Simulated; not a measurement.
# ZrPOs: one candidate structure, part 3 of 4

Where does ZrPOs go from the start given, structure listed in a database for this formula (Pnma, No. 62)?

DFT PBEsol, scalar-relativistic, plane waves, PAW.

## (4) The relaxation

The input, input.yaml:

```yaml
crystal:
  lattice:
    - [6.4179254783, 0.0, 0.0]
    - [0.0, 3.8848804628, 0.0]
    - [0.0, 0.0, 7.2684607555]
  atoms:
    - { symbol: Zr, position: [0.0202980261, 0.25, 0.8217855481] }
    - { symbol: Zr, position: [0.5202980261, 0.25, 0.6782144519] }
    - { symbol: Zr, position: [0.9797019739, 0.75, 0.1782144519] }
    - { symbol: Zr, position: [0.4797019739, 0.75, 0.3217855481] }
    - { symbol: P, position: [0.776682785, 0.25, 0.3763629201] }
    - { symbol: P, position: [0.276682785, 0.25, 0.1236370799] }
    - { symbol: P, position: [0.223317215, 0.75, 0.6236370799] }
    - { symbol: P, position: [0.723317215, 0.75, 0.8763629201] }
    - { symbol: Os, position: [0.1511458755, 0.25, 0.4398968572] }
    - { symbol: Os, position: [0.6511458755, 0.25, 0.0601031428] }
    - { symbol: Os, position: [0.8488541245, 0.75, 0.5601031428] }
    - { symbol: Os, position: [0.3488541245, 0.75, 0.9398968572] }
basis:
  ecutwfc: 420
kpoints:
  mp_grid: { grid: [6, 10, 6] }
hamiltonian:
  xc: pbesol
scf:
  occupations: { method: gaussian, width: 0.1 }
output:
  forces: true
  stress: true
  eigenvalues: true
relax:
  adjacent_minimum: "off"
  f_tol: 0.01
  max_steps: 80
  cell: { stress_tol: 0.05 }
```

On the command line:

```
$ dft run input.yaml --threads 1 --pin off --max-ram 2560MiB --backend cpu --events-out ev --progress --plain --runs-dir out
```

The log of the run:

```text
Warning: RAYON_NUM_THREADS=1 ignored (pool sized by the plan → 1); use --threads N
Engine: dft, x86_64-unknown-linux-gnu
Pseudopotentials: kind: paw
Pseudopotential: Zr, paw, valence charge 12, recommended cutoff 420 eV (normal), Zr.paw
Pseudopotential: P, paw, valence charge 5, recommended cutoff 420 eV (normal), P.paw
Pseudopotential: Os, paw, valence charge 16, recommended cutoff 420 eV (normal), Os.paw
Functional definition: PBEsol
  exchange = pbesol_x
  correlation = pbesol_c
Crystal: 12 atoms, lattice volume = 181.224 Å³
Basis set: ecut = 420 eV, 3569 PW (Γ), exchange–correlation on 90×54×100 points (8 copies of the dense FFT grid, shifted against one another)
Bands: 80, of which v1, the nominal top of the filled ones, is band 66 counted from 1 (65 counted from 0)
Symmetry: 8 space group operations
Space group: Pnma (ITA 62), of the structure as read, at distance tolerance 5.7e-5 Å
k-points: 96 of 360
Non-local potential: Zr, projectors of the file, l = 0: 3, l = 1: 2, l = 2: 2, l = 3: 2
Non-local potential: P, projectors of the file, l = 0: 2, l = 1: 2, l = 2: 2
Non-local potential: Os, projectors of the file, l = 0: 3, l = 1: 2, l = 2: 2, l = 3: 1
PAW form: soft (Blöchl's): semilocal exchange-correlation on the pseudo side does not see the compensation charge
PAW frozen core: Zr, regenerated for the run's functional, and the local potential with it (the file was generated under x = pbe(κ = 0.804, μ = 0.2195149727645171), c = pbe(β = 0.06672455060314922))
PAW frozen core: P, regenerated for the run's functional, and the local potential with it (the file was generated under x = pbe(κ = 0.804, μ = 0.2195149727645171), c = pbe(β = 0.06672455060314922))
PAW frozen core: Os, regenerated for the run's functional, and the local potential with it (the file was generated under x = pbe(κ = 0.804, μ = 0.2195149727645171), c = pbe(β = 0.06672455060314922))
PAW one-centre angular grid: Zr, 590 points (default); XC on 64 Gauss nodes
PAW one-centre angular grid: P, 110 points (default); XC on 64 Gauss nodes
PAW one-centre angular grid: Os, 590 points (default); XC on 64 Gauss nodes
Initial density: superposition of atomic densities (neutral atoms: chi_scale 0, normalization atom), corrected by the library's trained network
Initial wavefunctions: pseudopotential atomic-orbital guess
Functional: x = pbesol(κ = 0.804, μ = 0.12345679012345678), c = pbesol(β = 0.046)
SCF iter   1: F=—  HF=-64491.269327 eV  |F-HF|=—  |Δ(HF+E_count)|=         —  Δρ=5.66e-3  dr2=4.63e-2  ethr=1.77e-3  ⟨swp⟩=5.8  Hψ=27834  notcnv=0  defer=4
preconditioner: auto → Kerker (q_TF=auto, 2.588 Å⁻¹)  [metal: Δε(μ)=0.006 eV  Ē_g=6.669 eV  σ=0.100 eV  W_gap=0.03  n_scr=54 (ndim 8)  ℏωp=22.7 eV  f_vac=0.000  D(μ)=6.91/eV (n_scr^D=60)]
SCF iter   2: F=—  HF=-64491.262320 eV  |F-HF|=—  |Δ(HF+E_count)|=   7.01e-3  Δρ=3.10e-3  dr2=1.27e-2  ethr=3.51e-5  ⟨swp⟩=1.6  Hψ=9090  notcnv=0  defer=4
SCF iter   3: F=—  HF=-64491.259914 eV  |F-HF|=—  |Δ(HF+E_count)|=   2.41e-3  Δρ=4.14e-4  dr2=2.78e-4  ethr=9.59e-6  ⟨swp⟩=2.0  Hψ=10345  notcnv=0  defer=4
SCF iter   4: F=—  HF=-64491.259869 eV  |F-HF|=—  |Δ(HF+E_count)|=   4.49e-5  Δρ=9.36e-5  dr2=1.09e-5  ethr=2.11e-7  ⟨swp⟩=2.0  Hψ=10347  notcnv=0  defer=4
SCF iter   5: F=—  HF=-64491.259851 eV  |F-HF|=—  |Δ(HF+E_count)|=   1.86e-5  Δρ=1.73e-5  dr2=5.71e-7  ethr=8.26e-9  ⟨swp⟩=2.2  Hψ=11163  notcnv=0  defer=4
SCF iter   6: F=-64491.259851 eV  HF=-64491.259851 eV  |F-HF|=8.14e-9  |Δ(HF+E_count)|=   9.09e-8  Δρ=2.73e-6  dr2=1.48e-8  ethr=7.58e-11  ⟨swp⟩=9.3  Hψ=31435  notcnv=0
SCF 1 converged in 6 iterations: F = -64491.259851 eV  dr2 = 1.48e-8
relax step   1: F+E_penalty+E_count = -64491.25985073 eV  Δ(F+E_penalty+E_count) = +0.000e0 eV  max|allowed force component| = 5.339e-2 eV/Å  Δτ_max = 0.0000 Å  P = +0.043 GPa  Ω = 181.224 Å³  (6 SCF iters, dr2 threshold 1.00e-7 eV, accepted)
Crystal: 12 atoms, lattice volume = 181.228 Å³
Initial density: handed on by an earlier stage of this run
Initial wavefunctions: those handed on with the density
iter 1 solved again at ethr=1.80e-6 eV; its pass at ethr=3.10e-3 eV (dr2=2.38e-3 eV) is discarded
SCF iter   1: F=—  HF=-64491.259400 eV  |F-HF|=—  |Δ(HF+E_count)|=         —  Δρ=1.32e-3  dr2=2.34e-3  ethr=1.80e-6  ⟨swp⟩=2.2  Hψ=32731  notcnv=0
preconditioner: auto → Kerker (q_TF=auto, 2.588 Å⁻¹)  [metal: Δε(μ)=0.016 eV  Ē_g=6.684 eV  σ=0.100 eV  W_gap=0.09  n_scr=56 (ndim 8)  ℏωp=22.7 eV  f_vac=0.000  D(μ)=6.70/eV (n_scr^D=54)]
SCF iter   2: F=—  HF=-64491.258898 eV  |F-HF|=—  |Δ(HF+E_count)|=   5.02e-4  Δρ=7.62e-4  dr2=8.67e-4  ethr=1.77e-6  ⟨swp⟩=1.0  Hψ=7680  notcnv=0
SCF iter   3: F=—  HF=-64491.258591 eV  |F-HF|=—  |Δ(HF+E_count)|=   3.07e-4  Δρ=8.95e-5  dr2=1.79e-5  ethr=6.57e-7  ⟨swp⟩=2.1  Hψ=10847  notcnv=0
SCF iter   4: F=—  HF=-64491.258545 eV  |F-HF|=—  |Δ(HF+E_count)|=   4.61e-5  Δρ=2.01e-5  dr2=5.96e-7  ethr=1.35e-8  ⟨swp⟩=2.0  Hψ=10582  notcnv=0
iter 5 did not close the SCF: its close was put off for the readings that it lacked (scf_convergence_deferred on its scf_iter line)
SCF iter   5: F=-64491.258545 eV  HF=-64491.258545 eV  |F-HF|=5.71e-9  |Δ(HF+E_count)|=   1.20e-7  Δρ=3.90e-6  dr2=1.87e-8  ethr=4.51e-10  ⟨swp⟩=2.1  Hψ=10978  notcnv=0
SCF iter   6: F=-64491.258545 eV  HF=-64491.258545 eV  |F-HF|=4.58e-10  |Δ(HF+E_count)|=   3.50e-9  Δρ=7.24e-7  dr2=1.04e-9  ethr=1.42e-11  ⟨swp⟩=1.3  Hψ=22352  notcnv=0
SCF 2 converged in 6 iterations: F = -64491.258545 eV  dr2 = 1.04e-9
relax step   2: F+E_penalty+E_count = -64491.25854468 eV  Δ(F+E_penalty+E_count) = +1.306e-3 eV  max|allowed force component| = 7.868e-2 eV/Å  Δτ_max = 0.0123 Å  P = +0.043 GPa  Ω = 181.228 Å³  energy of the carried Pulay correction = -1.333e-6 eV  (6 SCF iters, dr2 threshold 2.27e-7 eV, rejected (line search))
Crystal: 12 atoms, lattice volume = 181.293 Å³
iter 1 solved again at ethr=1.14e-6 eV; its pass at ethr=3.10e-3 eV (dr2=1.51e-3 eV) is discarded
SCF iter   1: F=—  HF=-64491.261440 eV  |F-HF|=—  |Δ(HF+E_count)|=         —  Δρ=8.32e-4  dr2=1.48e-3  ethr=1.14e-6  ⟨swp⟩=2.0  Hψ=31697  notcnv=0
preconditioner: auto → Kerker (q_TF=auto, 2.588 Å⁻¹)  [metal: Δε(μ)=0.002 eV  Ē_g=6.682 eV  σ=0.100 eV  W_gap=0.01  n_scr=54 (ndim 8)  ℏωp=22.7 eV  f_vac=0.000  D(μ)=6.85/eV (n_scr^D=60)]
SCF iter   2: F=—  HF=-64491.261171 eV  |F-HF|=—  |Δ(HF+E_count)|=   2.69e-4  Δρ=4.74e-4  dr2=5.19e-4  ethr=1.12e-6  ⟨swp⟩=1.0  Hψ=7680  notcnv=0
SCF iter   3: F=—  HF=-64491.261001 eV  |F-HF|=—  |Δ(HF+E_count)|=   1.69e-4  Δρ=6.22e-5  dr2=1.42e-5  ethr=3.93e-7  ⟨swp⟩=2.0  Hψ=10515  notcnv=0
SCF iter   4: F=—  HF=-64491.260963 eV  |F-HF|=—  |Δ(HF+E_count)|=   3.85e-5  Δρ=1.76e-5  dr2=4.92e-7  ethr=1.08e-8  ⟨swp⟩=2.0  Hψ=10518  notcnv=0
SCF iter   5: F=—  HF=-64491.260982 eV  |F-HF|=—  |Δ(HF+E_count)|=   1.93e-5  Δρ=3.25e-6  dr2=1.68e-8  ethr=3.73e-10  ⟨swp⟩=2.0  Hψ=10949  notcnv=0
SCF iter   6: F=—  HF=-64491.260982 eV  |F-HF|=—  |Δ(HF+E_count)|=   3.65e-9  Δρ=6.24e-7  dr2=1.34e-9  ethr=1.28e-11  ⟨swp⟩=2.1  Hψ=11654  notcnv=0
SCF iter   7: F=-64491.260982 eV  HF=-64491.260982 eV  |F-HF|=7.28e-11  |Δ(HF+E_count)|=  2.76e-10  Δρ=1.30e-7  dr2=5.04e-11  ethr=1.00e-12  ⟨swp⟩=4.3  Hψ=25895  notcnv=0
SCF 3 converged in 7 iterations: F = -64491.260982 eV  dr2 = 5.04e-11
relax step   3: F+E_penalty+E_count = -64491.26098201 eV  Δ(F+E_penalty+E_count) = -1.131e-3 eV  max|allowed force component| = 1.932e-2 eV/Å  Δτ_max = 0.0058 Å  P = -0.066 GPa  Ω = 181.293 Å³  energy of the carried Pulay correction = -2.262e-5 eV  (7 SCF iters, accepted)
[... 11 lines left out ...]
relax step   4: F+E_penalty+E_count = -64491.26102737 eV  Δ(F+E_penalty+E_count) = -4.536e-5 eV  max|allowed force component| = 1.821e-2 eV/Å  Δτ_max = 0.0024 Å  P = +0.079 GPa  Ω = 181.213 Å³  energy of the carried Pulay correction = +3.590e-6 eV  (6 SCF iters, dr2 threshold 2.33e-8 eV, accepted)
[... 12 lines left out ...]
relax step   5: F+E_penalty+E_count = -64491.26107937 eV  Δ(F+E_penalty+E_count) = -5.200e-5 eV  max|allowed force component| = 3.999e-4 eV/Å  Δτ_max = 0.0012 Å  P = -0.003 GPa  Ω = 181.263 Å³  energy of the carried Pulay correction = -1.293e-5 eV  (6 SCF iters, dr2 threshold 2.92e-8 eV, accepted)
Initial wavefunctions: pseudopotential atomic-orbital guess (no wavefunctions were taken with the density)
iter 1 solved again at ethr=2.28e-7 eV; its pass at ethr=3.10e-3 eV (dr2=3.01e-4 eV) is discarded
SCF iter   1: F=—  HF=-64491.261136 eV  |F-HF|=—  |Δ(HF+E_count)|=         —  Δρ=3.30e-5  dr2=4.23e-8  ethr=2.28e-7  ⟨swp⟩=3.0  Hψ=45314  notcnv=0
eigensolver tolerance schedule: the retry pair's looser diagonalisation over-reported the residual by 7107.96 of it (diagonalisation noise at 1.10 of the residual, at the tolerance the schedule requests for it); recorded, not acted on — ethr = c·dr2/N_el stays at c = 1.0e-1
preconditioner: auto → Kerker (q_TF=auto, 2.588 Å⁻¹)  [metal: Δε(μ)=0.016 eV  Ē_g=6.685 eV  σ=0.100 eV  W_gap=0.09  n_scr=54 (ndim 8)  ℏωp=22.7 eV  f_vac=0.000  D(μ)=6.84/eV (n_scr^D=60)]
SCF iter   2: F=—  HF=-64491.261097 eV  |F-HF|=—  |Δ(HF+E_count)|=   3.86e-5  Δρ=1.68e-5  dr2=1.09e-8  ethr=3.21e-11  ⟨swp⟩=3.1  Hψ=17919  notcnv=0
iter 3 did not close the SCF: its close was put off for the readings that it lacked (scf_convergence_deferred on its scf_iter line)
SCF iter   3: F=-64491.261097 eV  HF=-64491.261097 eV  |F-HF|=1.46e-11  |Δ(HF+E_count)|=   1.19e-7  Δρ=3.60e-7  dr2=4.81e-11  ethr=8.22e-12  ⟨swp⟩=1.0  Hψ=7680  notcnv=0
iter 4 did not close the SCF: its close was put off for the readings that it lacked (scf_convergence_deferred on its scf_iter line)
SCF iter   4: F=-64491.261097 eV  HF=-64491.261097 eV  |F-HF|=7.28e-12  |Δ(HF+E_count)|=  2.91e-11  Δρ=9.83e-8  dr2=5.87e-12  ethr=1.00e-12  ⟨swp⟩=1.0  Hψ=7680  notcnv=0
iter 5 did not close the SCF: its close was put off for the readings that it lacked (scf_convergence_deferred on its scf_iter line)
SCF iter   5: F=-64491.261097 eV  HF=-64491.261097 eV  |F-HF|=1.46e-11  |Δ(HF+E_count)|=  1.46e-11  Δρ=2.79e-8  dr2=8.21e-13  ethr=1.00e-12  ⟨swp⟩=1.0  Hψ=7680  notcnv=0
iter 6 did not close the SCF: its close was put off for the readings that it lacked (scf_convergence_deferred on its scf_iter line)
SCF iter   6: F=-64491.261097 eV  HF=-64491.261097 eV  |F-HF|=1.46e-11  |Δ(HF+E_count)|=  7.28e-12  Δρ=6.31e-9  dr2=4.57e-14  ethr=1.00e-12  ⟨swp⟩=1.0  Hψ=7680  notcnv=0
SCF iter   7: F=-64491.261097 eV  HF=-64491.261097 eV  |F-HF|=2.18e-11  |Δ(HF+E_count)|=  1.46e-11  Δρ=1.82e-9  dr2=4.87e-15  ethr=1.00e-12  ⟨swp⟩=1.9  Hψ=16336  notcnv=0
SCF 6 converged in 7 iterations: F = -64491.261097 eV  dr2 = 4.87e-15
relax step   6: F+E_penalty+E_count = -64491.26109723 eV  Δ(F+E_penalty+E_count) = -1.785e-5 eV  max|allowed force component| = 4.039e-4 eV/Å  Δτ_max = 0.0000 Å  P = -0.003 GPa  Ω = 181.263 Å³  stress off target by 4.82e-3 GPa  SCF on the basis re-selected at this cell (its energy is not comparable with the rows above)  (7 SCF iters)
basis re-selected at this cell: Δ(F+E_penalty+E_count) = -1.785e-5 eV, ΔP = -0.000 GPa vs the last step (what re-selecting the basis moved, of the pressure what is left beyond the Pulay correction that the steps carried, after the strain that the cell walked since its last selection, with what the two solves' SCF thresholds leave and, on support functions, any second-order correction that the steps lacked; it is no measure of the basis error at this ecutwfc). This SCF's stress stands 4.82e-3 GPa from its target on what of the cell is left free (relax.cell.stress_tol is 5.00e-2 GPa) and its largest allowed force component is 4.04e-4 eV/Å (relax.f_tol is 1.00e-2 eV/Å): within both
SCF converged after 7 iterations
Free energy (F): -64491.261097 eV
Harris-Foulkes:  -64491.261097 eV  (|F-HF|=2.18e-11)
Internal energy: -64491.226897 eV  (E = F + TS)
E sigma→0 (E₀):  -64491.243997 eV
Entropy (-TS):   -0.034200 eV (-2.850 meV/atom)
Fermi energy:    18.974627 eV
--- Per-component energies (eV) ---
  E_band       = -616.328360
  E_kinetic    = 3910.963123
  E_local      = -6979.917675  (includes V_loc(G=0)·N_el)
  E_nonlocal   = 457.290013
  E_hartree    = 2685.035316
  E_xc         = -1967.790634
  E_vxc        = -2166.922775  (∫ρ·V_xc dr)
  E_paw        = -49338.113046  (= ΣΔE_a)
  E_vpaw       = -1207.811529  (= ΣTr[D̂ρ^β])
  E_aug_tail   = -0.000149  (compensation charges beyond the density's cutoff)
  E_ewald      = -13260.532844
  E_core_change = 1.838998  (= ΣΔE_core)
  E_smearing   = -0.034200  (= −TS)
  E_closure    = 0.000000  (closes the sum)
  Σ components = -64491.261097   (vs F -64491.261097, Δ=0.00e0)
--- Forces (eV/Å), atoms counted from 1 ---
  atom   1  Zr    -0.00016765     0.00000000    -0.00016032
  atom   2  Zr    -0.00016765    -0.00000000     0.00016032
  atom   3  Zr     0.00016765     0.00000000     0.00016032
  atom   4  Zr     0.00016765    -0.00000000    -0.00016032
  atom   5  P     -0.00029282     0.00000000    -0.00023693
  atom   6  P     -0.00029282     0.00000000     0.00023693
  atom   7  P      0.00029282     0.00000000     0.00023693
  atom   8  P      0.00029282     0.00000000    -0.00023693
  atom   9  Os     0.00012527     0.00000000    -0.00040388
  atom  10  Os     0.00012527     0.00000000     0.00040388
  atom  11  Os    -0.00012527    -0.00000000     0.00040388
  atom  12  Os    -0.00012527    -0.00000000    -0.00040388
  max |Σ_I F_I| component: 3.47e-18 eV/Å
--- Stress (GPa, compression-positive) ---
       -0.001607       0.000000       0.000000
        0.000000      -0.003036       0.000000
        0.000000       0.000000      -0.004821
  P = ⅓ Tr σ = -0.0032 GPa (-0.032 kbar)
--- Band table (eV; the first three rows and the last of 96) ---
  k-point 0: bands = ["-66.8761", "-66.8760", "-66.8617", "-66.8617", "-29.7102", "-29.6866", "-29.6741", "-29.6407", "-26.4501", "-26.4449", "-26.4445", "-26.4431", "-26.4071", "-26.4033", "-26.3812", "-26.3795", "-26.2849", "-26.2820", "-26.2540", "-26.2535", "-8.0790", "-8.0227", "-7.9442", "-7.9438", "-7.9157", "-7.8770", "-7.7852", "-7.7393", "-7.7268", "-7.6632", "-7.6563", "-7.6512", "5.4964", "6.9554", "7.1237", "7.2009", "11.8545", "11.9005", "12.5898", "12.6481", "12.7373", "12.9595", "13.0656", "13.1591", "13.4030", "13.5955", "14.6104", "14.6720", "15.0074", "15.1648", "15.5220", "15.7114", "16.0252", "16.0724", "16.4284", "16.8117", "16.8523", "17.1024", "17.2489", "17.4435", "17.5259", "17.5909", "17.9023", "18.3869", "18.7001", "18.9903", "19.0332", "20.0707", "20.1440", "20.2098", "20.2878", "20.3580", "20.6931", "21.0659", "21.5015", "21.7536", "21.8464", "21.9304", "21.9981", "22.2437"]
  k-point 1: bands = ["-66.8760", "-66.8760", "-66.8617", "-66.8617", "-29.7098", "-29.6921", "-29.6680", "-29.6418", "-26.4499", "-26.4456", "-26.4443", "-26.4429", "-26.4068", "-26.4036", "-26.3810", "-26.3796", "-26.2847", "-26.2822", "-26.2539", "-26.2535", "-8.0748", "-8.0245", "-7.9446", "-7.9426", "-7.9142", "-7.8815", "-7.7803", "-7.7413", "-7.7215", "-7.6674", "-7.6588", "-7.6541", "5.5714", "6.7744", "7.2004", "7.2100", "11.8860", "12.0436", "12.4853", "12.5527", "12.7292", "12.9093", "13.1280", "13.2141", "13.3348", "13.7310", "14.5437", "14.7365", "14.9017", "15.1430", "15.5615", "15.6596", "15.9996", "16.2265", "16.3303", "16.7944", "16.9543", "17.0770", "17.2202", "17.3344", "17.5210", "17.6750", "17.9005", "17.9823", "18.9657", "19.0773", "19.2138", "19.8124", "20.0749", "20.2619", "20.2640", "20.5701", "20.6083", "21.0710", "21.5691", "21.7866", "21.8120", "22.0517", "22.1253", "22.4263"]
  k-point 2: bands = ["-66.8760", "-66.8760", "-66.8617", "-66.8617", "-29.7083", "-29.6995", "-29.6588", "-29.6451", "-26.4493", "-26.4469", "-26.4437", "-26.4429", "-26.4061", "-26.4042", "-26.3807", "-26.3799", "-26.2841", "-26.2827", "-26.2538", "-26.2536", "-8.0632", "-8.0325", "-7.9437", "-7.9400", "-7.9095", "-7.8915", "-7.7690", "-7.7472", "-7.7083", "-7.6782", "-7.6636", "-7.6605", "5.7837", "6.4507", "7.2323", "7.2506", "12.0438", "12.2281", "12.3102", "12.5513", "12.6114", "12.9209", "13.0192", "13.1783", "13.4887", "13.9969", "14.2130", "14.6489", "15.0270", "15.2101", "15.4958", "15.5256", "16.0494", "16.3167", "16.6334", "16.6542", "16.7315", "16.8759", "17.2620", "17.3435", "17.3451", "17.4842", "17.9893", "18.1288", "19.0035", "19.1636", "19.5608", "19.7034", "19.7734", "20.2908", "20.3852", "20.7459", "20.9208", "21.0898", "21.4582", "21.6604", "21.7164", "21.8616", "21.9943", "22.5611"]
  k-point 95: bands = ["-66.8688", "-66.8688", "-66.8688", "-66.8688", "-29.6727", "-29.6727", "-29.6727", "-29.6727", "-26.4449", "-26.4449", "-26.4449", "-26.4449", "-26.4172", "-26.4172", "-26.4172", "-26.4172", "-26.2560", "-26.2560", "-26.2560", "-26.2560", "-8.0283", "-8.0283", "-8.0283", "-8.0283", "-7.8585", "-7.8585", "-7.8585", "-7.8585", "-7.6969", "-7.6969", "-7.6969", "-7.6969", "7.1101", "7.1101", "7.1101", "7.1101", "11.9093", "11.9093", "11.9093", "11.9093", "13.5615", "13.5615", "13.5615", "13.5615", "14.0996", "14.0996", "14.0996", "14.0996", "15.5271", "15.5271", "15.5271", "15.5271", "16.2960", "16.2960", "16.2960", "16.2960", "16.7838", "16.7838", "16.7838", "16.7838", "17.4773", "17.4773", "17.4773", "17.4773", "18.8892", "18.8892", "18.8892", "18.8892", "20.5335", "20.5335", "20.5335", "20.5335", "21.3961", "21.3961", "21.3961", "21.3961", "22.7367", "22.7367", "22.7367", "22.7367"]
--- Relaxed structure (5 steps of the walk, 4 accepted, 1 SCFs on fresh bases) ---
  F+E_penalty+E_count = -64491.26109723 eV   max|allowed force component| = 4.039e-4 eV/Å   (the final SCF, on the basis selected at the relaxed cell)
  cell:  # Å, volume = 181.2631 Å³
    - [6.4118277449761925, 0.0, 0.0]
    - [0.0, 3.8847302050398507, 0.0]
    - [0.0, 0.0, 7.277240789553495]
  atoms:
    - { symbol: Zr, position: [0.020239431909071712, 0.25, 0.8217656932062726] }
    - { symbol: Zr, position: [0.5202394319090716, 0.25, 0.6782343067937274] }
    - { symbol: Zr, position: [0.9797605680909282, 0.75, 0.1782343067937276] }
    - { symbol: Zr, position: [0.47976056809092843, 0.75, 0.32176569320627235] }
    - { symbol: P, position: [0.7772873942000263, 0.25, 0.37666741639313184] }
    - { symbol: P, position: [0.27728739420002657, 0.25, 0.12333258360686816] }
    - { symbol: P, position: [0.22271260579997348, 0.75, 0.6233325836068683] }
    - { symbol: P, position: [0.7227126057999735, 0.75, 0.8766674163931318] }
    - { symbol: Os, position: [0.15188770568987786, 0.25, 0.4395370314426234] }
    - { symbol: Os, position: [0.6518877056898781, 0.25, 0.06046296855737661] }
    - { symbol: Os, position: [0.848112294310122, 0.75, 0.5604629685573764] }
    - { symbol: Os, position: [0.3481122943101222, 0.75, 0.9395370314426235] }
```

Wall time 7.8 min (1 thread of Oxide Virtual Turin-like (Zen 5), shared host); peak memory 1.2 GiB.

The steps of the relaxation:

| step | E - E(step 1) (eV/cell) | largest force component (eV/Å) | pressure (GPa) | volume (Å³) |
| --- | --- | --- | --- | --- |
| 1 | 0.0000 | 0.0534 | 0.04 | 181.22 |
| 2 | 0.0013 | 0.0787 | 0.04 | 181.23 |
| 3 | -0.0011 | 0.0193 | -0.07 | 181.29 |
| 4 | -0.0012 | 0.0182 | 0.08 | 181.21 |
| 5 | -0.0012 | 0.0004 | 0.00 | 181.26 |
| 6 | -0.0012 | 0.0004 | 0.00 | 181.26 |

Step 1 is the start. Step 6 repeats the geometry before it on a plane-wave basis chosen anew for that cell, so its energy need not be comparable with the rows above. Step 2 was tried and not accepted.

|  | before | after | change |
| --- | --- | --- | --- |
| a (Å) | 6.418 | 6.412 | -0.1 % |
| b (Å) | 3.885 | 3.885 | 0.0 % |
| c (Å) | 7.268 | 7.277 | +0.1 % |
| volume (Å³/atom) | 15.10 | 15.11 | 0.0 % |
| shortest distance (Å) | 2.402 | 2.402 | 0.0 % |
| space group (0.01 Å) | Pnma | Pnma | same |

The run keeps the 8 symmetry operations of the start, so it could not have lowered the symmetry.

(Continued in part 4 of 4.)
